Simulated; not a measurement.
# Cu3Sb: two normal modes frozen in

Aim: map the energy of Cu₃Sb (Fm-3m, No. 225; 4 atoms in the cell) over two coordinates, and find its wells, ridges and stiffness.

Program: an electronic-structure code. Level of theory: DFT PBEsol, scalar-relativistic, plane waves, PAW. These are calculated values, not measurements.

1 further run of the same task is left out (set aside as unsound or not needed).

## 1. The starting structure

Symmetry: Fm-3m, No. 225, cubic system. Conventional cell: a = 6.226 Å, b = 6.226 Å, c = 6.226 Å, α = 90.00°, β = 90.00°, γ = 90.00°. Around Cu (site symmetry m-3m) lie 8 Cu at 2.70 Å. Cu (site symmetry -43m) is surrounded by 4 Cu at 2.70 Å and 4 Sb at 2.70 Å. Sb (site symmetry m-3m) is surrounded by 8 Cu at 2.70 Å.

Coordinates:

```
Cu Sb
1.0
     0.00000    3.11295    3.11295
     3.11295    0.00000    3.11295
     3.11295    3.11295    0.00000
Cu Sb
3 1
Direct
  0.50000 0.50000 0.50000
  0.25000 0.25000 0.25000
  0.75000 0.75000 0.75000
  0.00000 0.00000 0.00000
```

Source of the structure: the Materials Project (structure only).

## 2. Quick check of gap, pressure and forces

input.yaml reads:

```yaml
crystal:
  lattice:
    - [0.0, 3.112952, 3.112952]
    - [3.112952, 0.0, 3.112952]
    - [3.112952, 3.112952, 0.0]
  atoms:
    - { symbol: Cu, position: [0.5, 0.5, 0.5] }
    - { symbol: Cu, position: [0.25, 0.25, 0.25] }
    - { symbol: Cu, position: [0.75, 0.75, 0.75] }
    - { symbol: Sb, position: [0.0, 0.0, 0.0] }
basis:
  ecutwfc: 520.0
kpoints:
  mp_grid: { grid: [6, 6, 6] }
hamiltonian:
  xc: pbesol
scf:
  occupations: { method: gaussian, width: 0.1 }
output:
  forces: true
  stress: true
  eigenvalues: true
```

Run with:

```sh
dft run input.yaml --threads 2 --pin off --max-ram 4096MiB --backend cpu --events-out ev --progress --plain --runs-dir out
```

The program printed (excerpt; [...] marks lines left out):

```text
[...]
SCF converged after 6 iterations
Free energy (F): -26173.600427 eV
[...]
E sigma→0 (E₀):  -26173.595931 eV
Entropy (-TS):   -0.008990 eV (-2.248 meV/atom)
Fermi energy:    15.682041 eV
[...]
--- Forces (eV/Å), atoms counted from 1 ---
  atom   1  Cu     0.00000000     0.00000000     0.00000000
  atom   2  Cu     0.00000000     0.00000000     0.00000000
  atom   3  Cu    -0.00000000     0.00000000     0.00000000
  atom   4  Sb    -0.00000000     0.00000000     0.00000000
[...]
--- Stress (GPa, compression-positive) ---
       -4.361734      -0.000000      -0.000000
        0.000000      -4.361734       0.000000
       -0.000000       0.000000      -4.361734
  P = ⅓ Tr σ = -4.3617 GPa (-43.617 kbar)
--- Band table (eV; the first three rows and the last of 16) ---
[...]
```

Run time: 5.3 s. Hardware: 2 threads of Intel Xeon Platinum 8259CL at 2.50GHz (Skylake/Cascade Lake), shared host; peak memory 0.45 GiB.

The probe gives pressure -4.4 GPa, largest force 0.00 eV/Å, gap on this mesh none (metal). The gap decides the next run's mesh: 12×12×12 points.

(Continued in part 2 of 4.)
